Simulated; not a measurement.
# Si₂GeH+ (singlet): correlated methods under varied settings, part 2 of 2

Gaussian basis; the settings change from run to run. Earlier steps stand in the parts before.

### 7 BCCD on RHF/def2-SVP

in.yaml reads:

```yaml
crystal:
  periodic: [false, false, false]
  atoms:
    - {symbol: Si, position_ang: [-0.025995, 0.826014, 1.739012]}
    - {symbol: Ge, position_ang: [0.007166, -0.650241, 0.000000]}
    - {symbol: Si, position_ang: [-0.025995, 0.826015, -1.739011]}
    - {symbol: H, position_ang: [0.932233, 0.828877, 0.000000]}
basis:
  gaussian: {orbitals: def2-SVP}
total_charge: 1
magnetization: {spin_polarized: false}
correlation: {method: bccd, electrons: outside_noble_gas}
accuracy: high
output: {forces: true}
```

Launch:

```console
$ dft run in.yaml --threads 1 --pin off --events-out ev --progress --plain --max-ram 2393MiB
```

Log:

```text
Functional definition: HF
  name "HF"
  cite "Fock, Z. Phys. 61, 126 (1930) doi:10.1007/BF01340294"
  parent pbe
  exchange = exact_x
  correlation = 0
1366 factors; integrals over basis functions are off by at most 4.3e-9 eV
mean field evaluation 1: about -72190.1023 eV, gradient 1.3e1 eV
mean field evaluation 2: about -72190.1484 eV, gradient 1.3e1 eV
mean field evaluation 4: about -72190.9676 eV, gradient 2.3e0 eV
mean field evaluation 8: about -72191.0380 eV, gradient 2.3e-1 eV
mean field evaluation 16: about -72191.0407 eV, gradient 6.5e-8 eV
mean field -72191.04067249 eV, -2652.9718118691 hartree, gradient 6.5e-8 eV, S^2 0.000000; 0 other end points of the search recorded, 0 dependent functions left out; unrestricted orbitals would lower it
24 core orbitals not correlated: weight in the atoms' cores, before any rotation towards them, 1.000 or more for the frozen orbitals, at most 0.000 for the correlated occupied ones
reference -72191.04067249 eV, -2652.9718118691 hartree; 6, 6 occupied and 43, 43 virtual orbitals, 1366 factors
second order -6.53316610 eV of doubles, -0.00000000 eV of singles
cycle   1  -7.09410976 eV  change   -5.6e-1 eV  update   1.3e-1
cycle   2  -7.44294393 eV  change   -3.5e-1 eV  update   4.6e-2
cycle   3  -7.54339318 eV  change   -1.0e-1 eV  update   3.3e-2
cycle   4  -7.53091604 eV  change    1.2e-2 eV  update   1.6e-2
cycle   5  -7.52419510 eV  change    6.7e-3 eV  update   1.0e-2
cycle   6  -7.51964491 eV  change    4.6e-3 eV  update   4.5e-3
cycle   7  -7.51728435 eV  change    2.4e-3 eV  update   1.4e-3
cycle   8  -7.51784004 eV  change   -5.6e-4 eV  update   6.4e-4
cycle   9  -7.51781385 eV  change    2.6e-5 eV  update   3.1e-4
cycle  10  -7.51763322 eV  change    1.8e-4 eV  update   1.6e-4
cycle  11  -7.51770654 eV  change   -7.3e-5 eV  update   9.6e-5
cycle  12  -7.51769860 eV  change    7.9e-6 eV  update   4.9e-5
cycle  13  -7.51774182 eV  change   -4.3e-5 eV  update   2.6e-5
cycle  14  -7.51775130 eV  change   -9.5e-6 eV  update   1.0e-5
cycle  15  -7.51774195 eV  change    9.3e-6 eV  update   4.3e-6
cycle  16  -7.51774125 eV  change    7.0e-7 eV  update   1.4e-6
cycle  17  -7.51774024 eV  change    1.0e-6 eV  update   6.2e-7
cycle  18  -7.51774034 eV  change   -9.4e-8 eV  update   2.6e-7
cycle  19  -7.51774044 eV  change   -1.1e-7 eV  update   1.5e-7
cycle  20  -7.51774043 eV  change    1.1e-8 eV  update   8.4e-8
cycle  21  -7.51774041 eV  change    2.4e-8 eV  update   5.9e-8
cycle  22  -7.51774043 eV  change   -1.7e-8 eV  update   4.2e-8
cycle  23  -7.51774010 eV  change    3.2e-7 eV  update   1.9e-7
cycle  24  -7.51774010 eV  change    9.2e-9 eV  update   7.0e-8
cycle  25  -7.51774006 eV  change    3.2e-8 eV  update   3.7e-8
cycle  26  -7.51774007 eV  change   -2.0e-9 eV  update   1.8e-8
cycle  27  -7.51774007 eV  change   -4.6e-9 eV  update   1.1e-8
cycle  28  -7.51774007 eV  change    1.2e-9 eV  update   5.6e-9
cycle  29  -7.51774007 eV  change    1.4e-9 eV  update   3.1e-9
cycle  30  -7.51774007 eV  change   6.2e-10 eV  update   1.8e-9
cycle  31  -7.51774007 eV  change   2.1e-10 eV  update  9.1e-10
WARN: the results are in doubt because among natural orbitals full CI differs from the method by -0.089 eV
the calculation of the forces begins
mean field evaluation 32: about -72191.0407 eV, gradient 6.5e-8 eV
Total energy: -72198.55841255 eV, -2653.2480837208 hartree
Atom 0 at    -0.025995     0.826014     1.739012 Å, force     0.000930     0.344428     0.079892 eV/Å
Atom 1 at     0.007166    -0.650241     0.000000 Å, force    -0.009340    -0.728478     0.000000 eV/Å
Atom 2 at    -0.025995     0.826015    -1.739011 Å, force     0.000930     0.344428    -0.079892 eV/Å
Atom 3 at     0.932233     0.828877     0.000000 Å, force     0.007480     0.039622    -0.000000 eV/Å
Dipole moment:    -0.127722     0.335750    -0.000000 e Å
In doubt: among natural orbitals full CI differs from the method by -0.089 eV
```

It took 10 s on 1 thread of Arm Neoverse V2, shared host; peak memory 0.31 GiB.

From the report: correlation -7.5177 eV; largest double amplitude 0.08. Mind the lines of doubt at the end of the log.

### 8 MP2 on RHF/cc-pVDZ

Changes to in.yaml since step 7:

```diff
@@ -8,7 +8,6 @@
 basis:
-  gaussian: {orbitals: def2-SVP}
+  gaussian: {orbitals: cc-pVDZ}
 total_charge: 1
 magnetization: {spin_polarized: false}
-correlation: {method: bccd, electrons: outside_noble_gas}
-accuracy: high
+correlation: {method: mp2, electrons: valence}
 output: {forces: true}
```

Same command.

Log:

```text
Functional definition: HF
  name "HF"
  cite "Fock, Z. Phys. 61, 126 (1930) doi:10.1007/BF01340294"
  parent pbe
  exchange = exact_x
  correlation = 0
741 factors; integrals over basis functions are off by at most 1.2e-3 eV
mean field evaluation 1: about -72201.6650 eV, gradient 1.3e1 eV
mean field evaluation 2: about -72201.6766 eV, gradient 1.3e1 eV
mean field evaluation 4: about -72202.5379 eV, gradient 1.9e0 eV
mean field evaluation 8: about -72202.6049 eV, gradient 2.3e-1 eV
mean field -72202.60767265 eV, -2653.3968912848 hartree, gradient 5.9e-6 eV, S^2 0.000000; 0 other end points of the search recorded, 0 dependent functions left out; unrestricted orbitals would lower it
mean field evaluation 16: about -72202.6380 eV, gradient 2.0e-1 eV
19 core orbitals not correlated: weight in the atoms' cores, before any rotation towards them, 1.000 or more for the frozen orbitals, at most 0.000 for the correlated occupied ones
reference -72202.60767265 eV, -2653.3968912848 hartree; 11, 11 occupied and 38, 38 virtual orbitals, 741 factors
second order -7.10659380 eV of doubles, -0.00000000 eV of singles
the calculation of the forces begins
Total energy: -72209.71426646 eV, -2653.6580537900 hartree
Atom 0 at    -0.025995     0.826014     1.739012 Å, force     0.041615     0.379688     0.121866 eV/Å
Atom 1 at     0.007166    -0.650241     0.000000 Å, force     0.060167    -0.690137    -0.000000 eV/Å
Atom 2 at    -0.025995     0.826015    -1.739011 Å, force     0.041615     0.379688    -0.121866 eV/Å
Atom 3 at     0.932233     0.828877     0.000000 Å, force    -0.143396    -0.069240     0.000000 eV/Å
Dipole moment:    -0.076665     0.291275     0.000000 e Å
```

Run time: 2.4 s. Hardware: 1 thread of Arm Neoverse V2, shared host.

### 9 CISD/cc-pVDZ

Changes to in.yaml since step 8:

```diff
@@ -8,6 +8,5 @@
 basis:
-  gaussian: {orbitals: cc-pVDZ}
+  gaussian: {orbitals: cc-pVDZ, fitting: {mean_field: def2-universal-jkfit}}
 total_charge: 1
-magnetization: {spin_polarized: false}
-correlation: {method: mp2, electrons: valence}
+correlation: {active_space: {ras: {orbitals: [11, 0, 38], electrons: 22, max_holes: 2, max_particles: 2}, fixed_orbitals: true}}
 output: {forces: true}
```

Launched as before.

Log:

```text
Functional definition: HF
  name "HF"
  cite "Fock, Z. Phys. 61, 126 (1930) doi:10.1007/BF01340294"
  parent pbe
  exchange = exact_x
  correlation = 0
540 factors; integrals over basis functions are off by at most 3.3e-1 eV
mean field evaluation 1: about -72201.6729 eV, gradient 1.3e1 eV
mean field evaluation 2: about -72202.3855 eV, gradient 5.5e0 eV
mean field evaluation 4: about -72202.5816 eV, gradient 7.7e-1 eV
mean field evaluation 8: about -72202.6059 eV, gradient 1.3e-6 eV
mean field -72202.60587893 eV, -2653.3968253666 hartree, gradient 1.3e-6 eV, S^2 0.000000; 0 other end points of the search recorded, 0 dependent functions left out
reference -72202.60587893 eV, -2653.3968253666 hartree; 30, 30 occupied and 38, 38 virtual orbitals, 540 factors
state -72209.59960558 eV, -2653.6538400804 hartree
the calculation of the forces begins
Total energy: -72209.59960558 eV, -2653.6538400804 hartree
Atom 0 at    -0.025995     0.826014     1.739012 Å, force    -0.033847     0.315893     0.038010 eV/Å
Atom 1 at     0.007166    -0.650241     0.000000 Å, force    -0.002256    -0.658251    -0.000000 eV/Å
Atom 2 at    -0.025995     0.826015    -1.739011 Å, force    -0.033847     0.315893    -0.038010 eV/Å
Atom 3 at     0.932233     0.828877     0.000000 Å, force     0.069951     0.026465     0.000000 eV/Å
Dipole moment:    -0.143326     0.346339    -0.000000 e Å
```

Wall time 7.5 s (1 thread of Arm Neoverse V2, shared host).

From the report: 126,627 determinants.

### 10 CCSD/6-31G*

in.yaml reads:

```yaml
crystal:
  periodic: [false, false, false]
  atoms:
    - {symbol: Si, position_ang: [-0.025995, 0.826014, 1.739012]}
    - {symbol: Ge, position_ang: [0.007166, -0.650241, 0.000000]}
    - {symbol: Si, position_ang: [-0.025995, 0.826015, -1.739011]}
    - {symbol: H, position_ang: [0.932233, 0.828877, 0.000000]}
basis:
  gaussian: {orbitals: "6-31G*", fitting: {mean_field: def2-universal-jkfit}, point_charges: [{charge: 1.00, position_ang: [5.192, -0.846, -0.317]}]}
total_charge: 1
magnetization: {spin_polarized: false}
hamiltonian: {xc: {name: r2SCAN}}
correlation: {method: ccsd, electrons: valence, diis_vectors: 4}
```

Same command.

Log:

```text
Functional definition: r2SCAN
  name "r2SCAN"
  cite "Furness, Kaplan, Ning, Perdew & Sun, J. Phys. Chem. Lett. 11, 8208 (2020) doi:10.1021/acs.jpclett.0c02405"
  cite "Furness, Kaplan, Ning, Perdew & Sun, J. Phys. Chem. Lett. 11, 9248 (2020) doi:10.1021/acs.jpclett.0c03077"
  parent r2scan
  parameter k0 = 0.174
  parameter k1 = 0.065
  parameter a1 = 4.9479
  exchange = r2scan_x(k0 = k0, k1 = k1, a1 = a1)
  correlation = r2scan_c
540 factors; integrals over basis functions are off by at most 7.2e-2 eV
mean field evaluation 1: about -72262.6617 eV, gradient 2.7e1 eV
mean field evaluation 2: about -72262.6602 eV, gradient 2.7e1 eV
mean field evaluation 4: about -72265.2527 eV, gradient 1.4e1 eV
mean field evaluation 8: about -72265.9451 eV, gradient 1.8e-1 eV
mean field evaluation 16: about -72265.9452 eV, gradient 5.4e-5 eV
mean field -72265.94519944 eV, -2655.7245024624 hartree, gradient 1.8e-6 eV, S^2 0.000000; 0 other end points of the search recorded, 0 dependent functions left out
19 core orbitals not correlated: weight in the atoms' cores, before any rotation towards them, 1.000 or more for the frozen orbitals, at most 0.000 for the correlated occupied ones
reference -72191.22864863 eV, -2652.9787198647 hartree; 11, 11 occupied and 45, 45 virtual orbitals, 540 factors
second order -12.01032237 eV of doubles, -0.60931315 eV of singles
cycle   1  -11.44078595 eV  change     1.2e0 eV  update   1.6e-1
cycle   2  -12.03111316 eV  change   -5.9e-1 eV  update   7.4e-2
cycle   3  -12.20877756 eV  change   -1.8e-1 eV  update   1.9e-2
cycle   4  -12.19668656 eV  change    1.2e-2 eV  update   6.6e-3
cycle   5  -12.20086260 eV  change   -4.2e-3 eV  update   2.7e-3
cycle   6  -12.20281252 eV  change   -1.9e-3 eV  update   1.1e-3
cycle   7  -12.20185506 eV  change    9.6e-4 eV  update   5.4e-4
cycle   8  -12.20261929 eV  change   -7.6e-4 eV  update   3.1e-4
cycle   9  -12.20238570 eV  change    2.3e-4 eV  update   1.4e-4
cycle  10  -12.20265664 eV  change   -2.7e-4 eV  update   6.4e-5
cycle  11  -12.20262063 eV  change    3.6e-5 eV  update   3.0e-5
cycle  12  -12.20261786 eV  change    2.8e-6 eV  update   1.3e-5
WARN: the results are in doubt because among natural orbitals full CI differs from the method by -0.104 eV
Total energy: -72203.43126649 eV, -2653.4271577999 hartree
In doubt: among natural orbitals full CI differs from the method by -0.104 eV
```

Run time: 6 s. Hardware: 1 thread of Arm Neoverse V2, shared host.

From the report: correlation -12.2026 eV; T1 0.017; largest double amplitude 0.08. The orbitals are Kohn-Sham ones, so correlation energy and T1 don't compare with those on Hartree-Fock orbitals. Mind the lines of doubt at the end of the log.

### 11 The runs in one table

 † marks a result that the program doubts.

```
                                                    level         correlated  functions  energy (eV)   time
                                    CCSD(T) on RHF/STO-3G  outside noble gas         37  -71385.5677  0.6 s
                                   CCSDT(Q) on RHF/STO-3G            valence         37  -71385.7572  3.7 s
                                   BCCD(T) on RHF/cc-pVDZ  outside noble gas         68  -72210.7011  1.8 s
                                      CCSD on RHF/cc-pVDZ  outside noble gas         68  -72210.1704  1.1 s
                                      CCSD on UHF/cc-pVDZ  outside noble gas         68  -72210.1704  1.8 s
                                   BCCD on RHF/def2-SVP †  outside noble gas         73  -72198.5584   10 s
                                       MP2 on RHF/cc-pVDZ            valence         68  -72209.7143  2.4 s
                                             CISD/cc-pVDZ            valence         68  -72209.5996  7.5 s
CCSD/6-31G* (beside a point charge, on r2SCAN orbitals) †            valence         75  -72203.4313    6 s
```

### 12 Summary of results

What follows sums up all 2 parts.

| quantity | value |
| --- | --- |
| runs | 9 |
| quickest | CCSD(T) on RHF/STO-3G, 0.6 s |
| slowest | BCCD on RHF/def2-SVP †, 10 s |

In words: Total energies in different bases, with other cores or another treatment of relativity can't be set against each other. BCCD on RHF/def2-SVP † took 17 times as long as CCSD(T) on RHF/STO-3G; the jobs differ in more than the method.
